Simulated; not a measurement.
# CaMgNi4: a trial structure relaxed, part 2 of 3

Aim: relax CaMgNi4 from this start, structure listed in a database for this formula (F-43m, No. 216), and see where it ends.

DFT PBE, scalar-relativistic, plane waves, PAW. The steps go on from the part before.

## Step 3: The relaxation

Contents of input.yaml:

```yaml
crystal:
  lattice:
    - [0.0, 3.4720669199, 3.4720669199]
    - [3.4720669199, 0.0, 3.4720669199]
    - [3.4720669199, 3.4720669199, 0.0]
  atoms:
    - { symbol: Ca, position: [0.5, 0.5, 0.5] }
    - { symbol: Mg, position: [0.75, 0.75, 0.75] }
    - { symbol: Ni, position: [0.12405621, 0.12405621, 0.12405621] }
    - { symbol: Ni, position: [0.62783138, 0.12405621, 0.12405621] }
    - { symbol: Ni, position: [0.12405621, 0.62783138, 0.12405621] }
    - { symbol: Ni, position: [0.12405621, 0.12405621, 0.62783138] }
basis:
  ecutwfc: 420
kpoints:
  mp_grid: { grid: [10, 10, 10] }
hamiltonian:
  xc: pbe
scf:
  occupations: { method: gaussian, width: 0.1 }
output:
  forces: true
  stress: true
  eigenvalues: true
relax:
  adjacent_minimum: "off"
  f_tol: 0.01
  max_steps: 80
  cell: { stress_tol: 0.05 }
```

Command:

```sh
dft run input.yaml --threads 1 --pin off --max-ram 2560MiB --backend cpu --events-out ev --progress --plain --runs-dir out
```

Log:

```text
Warning: RAYON_NUM_THREADS=1 ignored (pool sized by the plan → 1); use --threads N
Engine: dft, aarch64-unknown-linux-gnu
Pseudopotentials: kind: paw
Pseudopotential: Ca, paw, valence charge 10, recommended cutoff 420 eV (normal), Ca.paw
Pseudopotential: Mg, paw, valence charge 10, recommended cutoff 420 eV (normal), Mg.paw
Pseudopotential: Ni, paw, valence charge 18, recommended cutoff 420 eV (normal), Ni.paw
Functional definition: PBE
  parameter kappa = 0.804
  parameter beta = 0.06672455060314922
  exchange = pbe_x(kappa = kappa, mu = beta*pi^2/3)
  correlation = pbe_c(beta = beta)
Crystal: 6 atoms, lattice volume = 83.713 Å³
Basis set: ecut = 420 eV, 1639 PW (Γ), exchange–correlation on 72×72×72 points (8 copies of the dense FFT grid, shifted against one another)
Bands: 56, of which v1, the nominal top of the filled ones, is band 46 counted from 1 (45 counted from 0)
Symmetry: 24 space group operations
Space group: F-43m (ITA 216), of the structure as read, at distance tolerance 4.4e-5 Å
k-points: 47 of 1000 (time reversal used)
Non-local potential: Ca, projectors of the file, l = 0: 3, l = 1: 2, l = 2: 2
Non-local potential: Mg, projectors of the file, l = 0: 3, l = 1: 2, l = 2: 1
Non-local potential: Ni, projectors of the file, l = 0: 3, l = 1: 2, l = 2: 3, l = 3: 1
PAW form: soft (Blöchl's): semilocal exchange-correlation on the pseudo side does not see the compensation charge
PAW one-centre angular grid: Ca, 110 points (default); XC on 64 Gauss nodes
PAW one-centre angular grid: Mg, 110 points (default); XC on 64 Gauss nodes
PAW one-centre angular grid: Ni, 590 points (default); XC on 64 Gauss nodes
Initial density: superposition of atomic densities (neutral atoms: chi_scale 0, normalization atom), corrected by the library's trained network
Initial wavefunctions: pseudopotential atomic-orbital guess
Functional: x = pbe(κ = 0.804, μ = 0.2195149727645171), c = pbe(β = 0.06672455060314922)
SCF iter   1: F=—  HF=-27100.735877 eV  |F-HF|=—  |Δ(HF+E_count)|=         —  Δρ=4.81e-3  dr2=4.37e-3  ethr=1.77e-3  ⟨swp⟩=7.3  Hψ=10689  notcnv=0  defer=50
preconditioner: auto → Kerker (q_TF=auto, 2.772 Å⁻¹)  [metal: Δε(μ)=0.013 eV  Ē_g=7.930 eV  σ=0.100 eV  W_gap=0.07  n_scr=26 (ndim 8)  ℏωp=28.7 eV  f_vac=0.000  D(μ)=8.26/eV (n_scr^D=112)]
SCF iter   2: F=—  HF=-27100.736125 eV  |F-HF|=—  |Δ(HF+E_count)|=   2.49e-4  Δρ=4.60e-3  dr2=1.46e-2  ethr=4.75e-6  ⟨swp⟩=2.0  Hψ=5124  notcnv=0  defer=62
SCF iter   3: F=—  HF=-27100.734865 eV  |F-HF|=—  |Δ(HF+E_count)|=   1.26e-3  Δρ=1.87e-3  dr2=3.11e-3  ethr=4.75e-6  ⟨swp⟩=2.0  Hψ=3173  notcnv=0  defer=62
SCF iter   4: F=—  HF=-27100.734440 eV  |F-HF|=—  |Δ(HF+E_count)|=   4.25e-4  Δρ=3.07e-4  dr2=2.13e-4  ethr=3.38e-6  ⟨swp⟩=1.2  Hψ=2581  notcnv=0  defer=62
SCF iter   5: F=—  HF=-27100.734414 eV  |F-HF|=—  |Δ(HF+E_count)|=   2.64e-5  Δρ=1.02e-4  dr2=2.06e-5  ethr=2.31e-7  ⟨swp⟩=2.0  Hψ=3386  notcnv=0  defer=62
SCF iter   6: F=—  HF=-27100.734446 eV  |F-HF|=—  |Δ(HF+E_count)|=   3.24e-5  Δρ=5.60e-5  dr2=3.68e-6  ethr=2.24e-8  ⟨swp⟩=2.0  Hψ=3279  notcnv=0  defer=62
SCF iter   7: F=—  HF=-27100.734446 eV  |F-HF|=—  |Δ(HF+E_count)|=   4.92e-7  Δρ=3.37e-5  dr2=9.47e-7  ethr=4.00e-9  ⟨swp⟩=2.0  Hψ=3028  notcnv=0  defer=62
SCF iter   8: F=-27100.734446 eV  HF=-27100.734446 eV  |F-HF|=4.98e-8  |Δ(HF+E_count)|=   1.59e-7  Δρ=7.85e-6  dr2=4.34e-8  ethr=1.09e-10  ⟨swp⟩=8.3  Hψ=12189  notcnv=0
SCF 1 converged in 8 iterations: F = -27100.734446 eV  dr2 = 4.34e-8
relax step   1: F+E_penalty+E_count = -27100.73444551 eV  Δ(F+E_penalty+E_count) = +0.000e0 eV  max|allowed force component| = 3.419e-2 eV/Å  Δτ_max = 0.0000 Å  P = +3.602 GPa  Ω = 83.713 Å³  (8 SCF iters, dr2 threshold 1.00e-7 eV, accepted)
Crystal: 6 atoms, lattice volume = 85.608 Å³
Basis set: ecut = 420 eV, 1687 PW (Γ), exchange–correlation on 72×72×72 points (8 copies of the dense FFT grid, shifted against one another)
Initial density: handed on by an earlier stage of this run
Initial wavefunctions: those handed on with the density
iter 1 solved again at ethr=1.75e-5 eV; its pass at ethr=3.10e-3 eV (dr2=1.61e-2 eV) is discarded
SCF iter   1: F=—  HF=-27100.762855 eV  |F-HF|=—  |Δ(HF+E_count)|=         —  Δρ=5.11e-3  dr2=1.63e-2  ethr=1.75e-5  ⟨swp⟩=2.0  Hψ=11004  notcnv=0
preconditioner: auto → Kerker (q_TF=auto, 2.761 Å⁻¹)  [metal: Δε(μ)=0.005 eV  Ē_g=7.860 eV  σ=0.100 eV  W_gap=0.03  n_scr=26 (ndim 8)  ℏωp=28.4 eV  f_vac=0.000  D(μ)=7.88/eV (n_scr^D=112)]
SCF iter   2: F=—  HF=-27100.761237 eV  |F-HF|=—  |Δ(HF+E_count)|=   1.62e-3  Δρ=1.44e-3  dr2=1.66e-3  ethr=1.75e-5  ⟨swp⟩=1.0  Hψ=2632  notcnv=0
SCF iter   3: F=—  HF=-27100.761014 eV  |F-HF|=—  |Δ(HF+E_count)|=   2.23e-4  Δρ=3.04e-4  dr2=1.15e-4  ethr=1.80e-6  ⟨swp⟩=1.5  Hψ=2673  notcnv=0
SCF iter   4: F=—  HF=-27100.761024 eV  |F-HF|=—  |Δ(HF+E_count)|=   1.08e-5  Δρ=1.81e-4  dr2=3.57e-5  ethr=1.25e-7  ⟨swp⟩=2.0  Hψ=4178  notcnv=0
SCF iter   5: F=—  HF=-27100.761018 eV  |F-HF|=—  |Δ(HF+E_count)|=   6.29e-6  Δρ=4.66e-5  dr2=5.23e-6  ethr=3.88e-8  ⟨swp⟩=1.8  Hψ=2759  notcnv=0
SCF iter   6: F=-27100.761016 eV  HF=-27100.761016 eV  |F-HF|=1.95e-7  |Δ(HF+E_count)|=   1.92e-6  Δρ=1.31e-5  dr2=2.08e-7  ethr=6.52e-10  ⟨swp⟩=4.1  Hψ=11274  notcnv=0
SCF 2 converged in 6 iterations: F = -27100.761016 eV  dr2 = 2.08e-7
relax step   2: F+E_penalty+E_count = -27100.76101609 eV  Δ(F+E_penalty+E_count) = -2.657e-2 eV  max|allowed force component| = 2.513e-2 eV/Å  Δτ_max = 0.0002 Å  P = +0.992 GPa  Ω = 85.608 Å³  energy of the carried Pulay correction = -3.368e-4 eV  (6 SCF iters, dr2 threshold 6.00e-7 eV, accepted)
Crystal: 6 atoms, lattice volume = 86.349 Å³
iter 1 solved again at ethr=2.69e-6 eV; its pass at ethr=3.10e-3 eV (dr2=2.47e-3 eV) is discarded
SCF iter   1: F=—  HF=-27100.763661 eV  |F-HF|=—  |Δ(HF+E_count)|=         —  Δρ=1.95e-3  dr2=2.35e-3  ethr=2.69e-6  ⟨swp⟩=2.0  Hψ=10471  notcnv=0
preconditioner: auto → Kerker (q_TF=auto, 2.757 Å⁻¹)  [metal: Δε(μ)=0.004 eV  Ē_g=7.815 eV  σ=0.100 eV  W_gap=0.02  n_scr=26 (ndim 8)  ℏωp=28.3 eV  f_vac=0.000  D(μ)=8.04/eV (n_scr^D=112)]
SCF iter   2: F=—  HF=-27100.763420 eV  |F-HF|=—  |Δ(HF+E_count)|=   2.41e-4  Δρ=6.09e-4  dr2=2.76e-4  ethr=2.56e-6  ⟨swp⟩=1.0  Hψ=2632  notcnv=0
SCF iter   3: F=—  HF=-27100.763415 eV  |F-HF|=—  |Δ(HF+E_count)|=   4.99e-6  Δρ=1.02e-4  dr2=1.23e-5  ethr=3.00e-7  ⟨swp⟩=1.5  Hψ=2661  notcnv=0
SCF iter   4: F=—  HF=-27100.763416 eV  |F-HF|=—  |Δ(HF+E_count)|=   3.98e-7  Δρ=6.27e-5  dr2=4.35e-6  ethr=1.34e-8  ⟨swp⟩=2.0  Hψ=3664  notcnv=0
iter 5 did not close the SCF: its close was put off for the readings that it lacked (scf_convergence_deferred on its scf_iter line)
SCF iter   5: F=-27100.763415 eV  HF=-27100.763415 eV  |F-HF|=4.36e-7  |Δ(HF+E_count)|=   8.46e-7  Δρ=1.53e-5  dr2=5.55e-7  ethr=4.73e-9  ⟨swp⟩=1.8  Hψ=2724  notcnv=0
SCF iter   6: F=-27100.763415 eV  HF=-27100.763415 eV  |F-HF|=3.71e-8  |Δ(HF+E_count)|=   2.03e-7  Δρ=9.15e-6  dr2=3.95e-8  ethr=6.04e-10  ⟨swp⟩=3.0  Hψ=9883  notcnv=0
SCF 3 converged in 6 iterations: F = -27100.763415 eV  dr2 = 3.95e-8
relax step   3: F+E_penalty+E_count = -27100.76341470 eV  Δ(F+E_penalty+E_count) = -2.399e-3 eV  max|allowed force component| = 1.228e-2 eV/Å  Δτ_max = 0.0011 Å  P = +0.050 GPa  Ω = 86.349 Å³  energy of the carried Pulay correction = -4.664e-4 eV  (6 SCF iters, dr2 threshold 6.00e-7 eV, accepted)
Crystal: 6 atoms, lattice volume = 86.388 Å³
iter 1 solved again at ethr=7.31e-8 eV; its pass at ethr=3.10e-3 eV (dr2=6.73e-5 eV) is discarded
SCF iter   1: F=—  HF=-27100.763504 eV  |F-HF|=—  |Δ(HF+E_count)|=         —  Δρ=2.89e-4  dr2=6.28e-5  ethr=7.31e-8  ⟨swp⟩=2.0  Hψ=8786  notcnv=0
preconditioner: auto → Kerker (q_TF=auto, 2.757 Å⁻¹)  [metal: Δε(μ)=0.014 eV  Ē_g=7.812 eV  σ=0.100 eV  W_gap=0.08  n_scr=26 (ndim 8)  ℏωp=28.2 eV  f_vac=0.000  D(μ)=8.10/eV (n_scr^D=112)]
SCF iter   2: F=—  HF=-27100.763500 eV  |F-HF|=—  |Δ(HF+E_count)|=   4.04e-6  Δρ=1.44e-4  dr2=2.36e-5  ethr=6.83e-8  ⟨swp⟩=1.0  Hψ=2632  notcnv=0
SCF iter   3: F=—  HF=-27100.763486 eV  |F-HF|=—  |Δ(HF+E_count)|=   1.45e-5  Δρ=2.25e-5  dr2=5.05e-7  ethr=2.57e-8  ⟨swp⟩=2.0  Hψ=3655  notcnv=0
SCF iter   4: F=—  HF=-27100.763467 eV  |F-HF|=—  |Δ(HF+E_count)|=   1.86e-5  Δρ=1.18e-5  dr2=7.35e-8  ethr=5.49e-10  ⟨swp⟩=2.0  Hψ=4721  notcnv=0
iter 5 did not close the SCF: its close was put off for the readings that it lacked (scf_convergence_deferred on its scf_iter line)
SCF iter   5: F=-27100.763467 eV  HF=-27100.763467 eV  |F-HF|=1.43e-9  |Δ(HF+E_count)|=   1.12e-8  Δρ=1.99e-6  dr2=3.26e-9  ethr=7.99e-11  ⟨swp⟩=2.2  Hψ=3926  notcnv=0
SCF iter   6: F=-27100.763467 eV  HF=-27100.763467 eV  |F-HF|=2.55e-11  |Δ(HF+E_count)|=  1.82e-11  Δρ=6.91e-7  dr2=1.93e-10  ethr=3.55e-12  ⟨swp⟩=2.9  Hψ=8929  notcnv=0
SCF 4 converged in 6 iterations: F = -27100.763467 eV  dr2 = 1.93e-10
relax step   4: F+E_penalty+E_count = -27100.76346716 eV  Δ(F+E_penalty+E_count) = -5.246e-5 eV  max|allowed force component| = 1.579e-4 eV/Å  Δτ_max = 0.0012 Å  P = -0.002 GPa  Ω = 86.388 Å³  energy of the carried Pulay correction = -4.733e-4 eV  (6 SCF iters, dr2 threshold 9.43e-9 eV, accepted)
Initial wavefunctions: pseudopotential atomic-orbital guess (no wavefunctions were taken with the density)
iter 1 solved again at ethr=1.36e-5 eV; its pass at ethr=3.10e-3 eV (dr2=1.25e-2 eV) is discarded
SCF iter   1: F=—  HF=-27100.762479 eV  |F-HF|=—  |Δ(HF+E_count)|=         —  Δρ=6.34e-4  dr2=8.32e-6  ethr=1.36e-5  ⟨swp⟩=2.1  Hψ=16147  notcnv=0
eigensolver tolerance schedule: the retry pair's looser diagonalisation over-reported the residual by 1498.56 of it (diagonalisation noise at an unbounded share of the residual, at the tolerance the schedule requests for it); recorded, not acted on — ethr = c·dr2/N_el stays at c = 1.0e-1
SCF iter   2: F=—  HF=-27100.763504 eV  |F-HF|=—  |Δ(HF+E_count)|=   1.03e-3  Δρ=3.23e-4  dr2=1.92e-6  ethr=9.04e-9  ⟨swp⟩=2.2  Hψ=4311  notcnv=0
SCF iter   3: F=—  HF=-27100.763870 eV  |F-HF|=—  |Δ(HF+E_count)|=   3.66e-4  Δρ=1.84e-5  dr2=1.71e-8  ethr=2.09e-9  ⟨swp⟩=2.5  Hψ=3910  notcnv=0
SCF iter   4: F=—  HF=-27100.763871 eV  |F-HF|=—  |Δ(HF+E_count)|=   1.11e-6  Δρ=5.15e-6  dr2=2.10e-8  ethr=1.85e-11  ⟨swp⟩=2.0  Hψ=4789  notcnv=0
SCF iter   5: F=—  HF=-27100.763871 eV  |F-HF|=—  |Δ(HF+E_count)|=   1.35e-8  Δρ=2.90e-6  dr2=7.52e-9  ethr=1.85e-11  ⟨swp⟩=1.0  Hψ=2632  notcnv=0
SCF iter   6: F=—  HF=-27100.763871 eV  |F-HF|=—  |Δ(HF+E_count)|=  6.98e-10  Δρ=1.31e-6  dr2=2.10e-9  ethr=8.17e-12  ⟨swp⟩=1.0  Hψ=2632  notcnv=0
SCF iter   7: F=—  HF=-27100.763871 eV  |F-HF|=—  |Δ(HF+E_count)|=  3.35e-10  Δρ=3.08e-7  dr2=6.83e-11  ethr=2.28e-12  ⟨swp⟩=2.0  Hψ=2845  notcnv=0
SCF iter   8: F=-27100.763871 eV  HF=-27100.763871 eV  |F-HF|=1.09e-11  |Δ(HF+E_count)|=  1.09e-11  Δρ=6.68e-8  dr2=6.86e-12  ethr=1.00e-12  ⟨swp⟩=4.0  Hψ=8008  notcnv=0
SCF 5 converged in 8 iterations: F = -27100.763871 eV  dr2 = 6.86e-12
relax step   5: F+E_penalty+E_count = -27100.76387142 eV  Δ(F+E_penalty+E_count) = -4.043e-4 eV  max|allowed force component| = 1.320e-4 eV/Å  Δτ_max = 0.0000 Å  P = -0.007 GPa  Ω = 86.388 Å³  stress off target by 7.30e-3 GPa  SCF on the basis re-selected at this cell (its energy is not comparable with the rows above)  (8 SCF iters)
basis re-selected at this cell: Δ(F+E_penalty+E_count) = -4.043e-4 eV, ΔP = -0.005 GPa vs the last step (what re-selecting the basis moved, of the pressure what is left beyond the Pulay correction that the steps carried, after the strain that the cell walked since its last selection, with what the two solves' SCF thresholds leave and, on support functions, any second-order correction that the steps lacked; it is no measure of the basis error at this ecutwfc). This SCF's stress stands 7.30e-3 GPa from its target on what of the cell is left free (relax.cell.stress_tol is 5.00e-2 GPa) and its largest allowed force component is 1.32e-4 eV/Å (relax.f_tol is 1.00e-2 eV/Å): within both
SCF converged after 8 iterations
Free energy (F): -27100.763871 eV
Harris-Foulkes:  -27100.763871 eV  (|F-HF|=1.09e-11)
Internal energy: -27100.723338 eV  (E = F + TS)
E sigma→0 (E₀):  -27100.743605 eV
Entropy (-TS):   -0.040533 eV (-6.756 meV/atom)
Fermi energy:    13.020217 eV
--- Per-component energies (eV) ---
  E_band       = -1833.061406
  E_kinetic    = 1491.440869
  E_local      = -19077.737975  (includes V_loc(G=0)·N_el)
  E_nonlocal   = 2707.165809
  E_hartree    = 7950.293582
  E_xc         = -505.983273
  E_vxc        = -646.635598  (∫ρ·V_xc dr)
  E_paw        = -7677.027532  (= ΣΔE_a)
  E_vpaw       = -2207.883682  (= ΣTr[D̂ρ^β])
  E_aug_tail   = 0.002108  (compensation charges beyond the density's cutoff)
  E_ewald      = -11988.876928
  E_smearing   = -0.040533  (= −TS)
  E_closure    = 0.000000  (closes the sum)
  Σ components = -27100.763871   (vs F -27100.763871, Δ=0.00e0)
--- Forces (eV/Å), atoms counted from 1 ---
  atom   1  Ca    -0.00000000     0.00000000    -0.00000000
  atom   2  Mg     0.00000000     0.00000000     0.00000000
  atom   3  Ni     0.00013200     0.00013200     0.00013200
  atom   4  Ni     0.00013200    -0.00013200    -0.00013200
  atom   5  Ni    -0.00013200     0.00013200    -0.00013200
  atom   6  Ni    -0.00013200    -0.00013200     0.00013200
  max |Σ_I F_I| component: 6.88e-17 eV/Å
--- Stress (GPa, compression-positive) ---
       -0.007304       0.000000       0.000000
        0.000000      -0.007304       0.000000
        0.000000      -0.000000      -0.007304
  P = ⅓ Tr σ = -0.0073 GPa (-0.073 kbar)
--- Band table (eV; the first three rows and the last of 47) ---
  k-point 0: bands = ["-89.7710", "-89.7474", "-89.7474", "-89.7474", "-62.3839", "-50.3918", "-50.2450", "-50.2450", "-50.2450", "-50.1236", "-50.1236", "-50.0965", "-50.0965", "-50.0965", "-50.0581", "-50.0581", "-50.0581", "-29.1395", "-29.1395", "-29.1395", "-26.6900", "-7.8290", "-7.8290", "-7.8290", "5.5443", "9.2484", "9.9331", "9.9331", "9.9331", "10.4992", "10.4992", "10.4992", "10.7506", "10.7506", "12.3055", "12.3055", "12.3055", "12.3457", "12.3457", "12.3457", "12.3942", "12.3942", "13.2656", "13.2656", "13.2656", "13.5551", "13.5551", "13.5551", "13.9067", "14.8014", "14.8014", "17.2049", "17.2049", "17.2049", "18.2756", "21.0522"]
  k-point 1: bands = ["-89.7706", "-89.7478", "-89.7474", "-89.7474", "-62.3839", "-50.3888", "-50.2464", "-50.2443", "-50.2443", "-50.1230", "-50.1230", "-50.0982", "-50.0965", "-50.0965", "-50.0595", "-50.0595", "-50.0581", "-29.1396", "-29.1395", "-29.1395", "-26.6898", "-7.8312", "-7.8292", "-7.8292", "5.6453", "9.2751", "9.9179", "9.9537", "9.9537", "10.4674", "10.5354", "10.5354", "10.7682", "10.7682", "12.1958", "12.2586", "12.2586", "12.2984", "12.2984", "12.3426", "12.3786", "12.3786", "13.0106", "13.0106", "13.1968", "13.2656", "13.7530", "13.7530", "13.9153", "14.9261", "14.9261", "17.2265", "17.2265", "17.3737", "18.4872", "20.7753"]
  k-point 2: bands = ["-89.7694", "-89.7490", "-89.7474", "-89.7474", "-62.3839", "-50.3804", "-50.2505", "-50.2424", "-50.2424", "-50.1211", "-50.1211", "-50.1026", "-50.0965", "-50.0965", "-50.0633", "-50.0633", "-50.0581", "-29.1397", "-29.1395", "-29.1395", "-26.6895", "-7.8370", "-7.8296", "-7.8296", "5.9421", "9.3121", "9.8821", "10.0108", "10.0108", "10.3825", "10.6313", "10.6313", "10.8301", "10.8301", "11.9189", "12.0577", "12.0577", "12.1761", "12.1761", "12.3345", "12.3646", "12.3646", "12.4287", "12.7183", "12.7183", "13.2655", "13.9610", "13.9806", "13.9806", "15.1983", "15.1983", "17.2444", "17.2444", "17.5693", "18.8023", "20.4404"]
  k-point 46: bands = ["-89.7602", "-89.7583", "-89.7474", "-89.7474", "-62.3839", "-50.3166", "-50.3066", "-50.2298", "-50.2297", "-50.1186", "-50.1172", "-50.1035", "-50.1020", "-50.0871", "-50.0840", "-50.0722", "-50.0720", "-29.1399", "-29.1396", "-29.1396", "-26.6883", "-7.8446", "-7.8402", "-7.8360", "8.4610", "8.7257", "9.2049", "10.0452", "10.5834", "10.6906", "10.7314", "10.7563", "10.8286", "10.8875", "11.2031", "11.2638", "11.3930", "11.4045", "11.6508", "11.7798", "11.9563", "11.9969", "12.1829", "12.2016", "12.5750", "12.5892", "13.0114", "13.2218", "15.1829", "16.2519", "16.5235", "16.8714", "17.4230", "18.7647", "19.5112", "20.6393"]
--- Relaxed structure (4 steps of the walk, 4 accepted, 1 SCFs on fresh bases) ---
  F+E_penalty+E_count = -27100.76387142 eV   max|allowed force component| = 1.320e-4 eV/Å   (the final SCF, on the basis selected at the relaxed cell)
  cell:  # Å, volume = 86.3882 Å³
    - [-2.423364342992841e-33, 3.508661702324649, 3.508661702324649]
    - [3.508661702324649, -2.4457169647203598e-33, 3.508661702324649]
    - [3.508661702324649, 3.508661702324649, -2.117702172730103e-33]
  atoms:
    - { symbol: Ca, position: [0.5, 0.5, 0.5] }
    - { symbol: Mg, position: [0.7499999999999999, 0.7499999999999999, 0.7499999999999999] }
    - { symbol: Ni, position: [0.12426232996947854, 0.12426232996947854, 0.12426232996947854] }
    - { symbol: Ni, position: [0.6272130100915643, 0.12426232996947856, 0.12426232996947856] }
    - { symbol: Ni, position: [0.12426232996947856, 0.6272130100915643, 0.12426232996947856] }
    - { symbol: Ni, position: [0.12426232996947854, 0.12426232996947854, 0.6272130100915643] }
```

It took 2.4 min on 1 thread of Arm Neoverse V1, shared host; peak memory 0.45 GiB.

The steps of the relaxation:

| step | energy from step 1 (eV/cell) | largest force component (eV/Å) | pressure (GPa) | volume (Å³) |
| --- | --- | --- | --- | --- |
| 1 | 0.0000 | 0.0342 | 3.60 | 83.71 |
| 2 | -0.0266 | 0.0251 | 0.99 | 85.61 |
| 3 | -0.0290 | 0.0123 | 0.05 | 86.35 |
| 4 | -0.0290 | 0.0002 | 0.00 | 86.39 |
| 5 | -0.0294 | 0.0001 | -0.01 | 86.39 |

Step 1 is the start. Step 5 repeats the geometry before it on a plane-wave basis chosen anew for that cell, so its energy need not be comparable with the rows above.

Lengths and angles in the start's conventional setting:

|  | before | after | change |
| --- | --- | --- | --- |
| a (Å) | 6.944 | 7.017 | +1.1 % |
| b (Å) | 6.944 | 7.017 | +1.1 % |
| c (Å) | 6.944 | 7.017 | +1.1 % |
| volume (Å³/atom) | 13.95 | 14.40 | +3.2 % |
| shortest distance (Å) | 2.437 | 2.466 | +1.2 % |
| space group (0.01 Å) | F-43m | F-43m | same |

The run keeps the 24 symmetry operations of the start, so it could not have lowered the symmetry.

(Continued in part 3 of 3.)
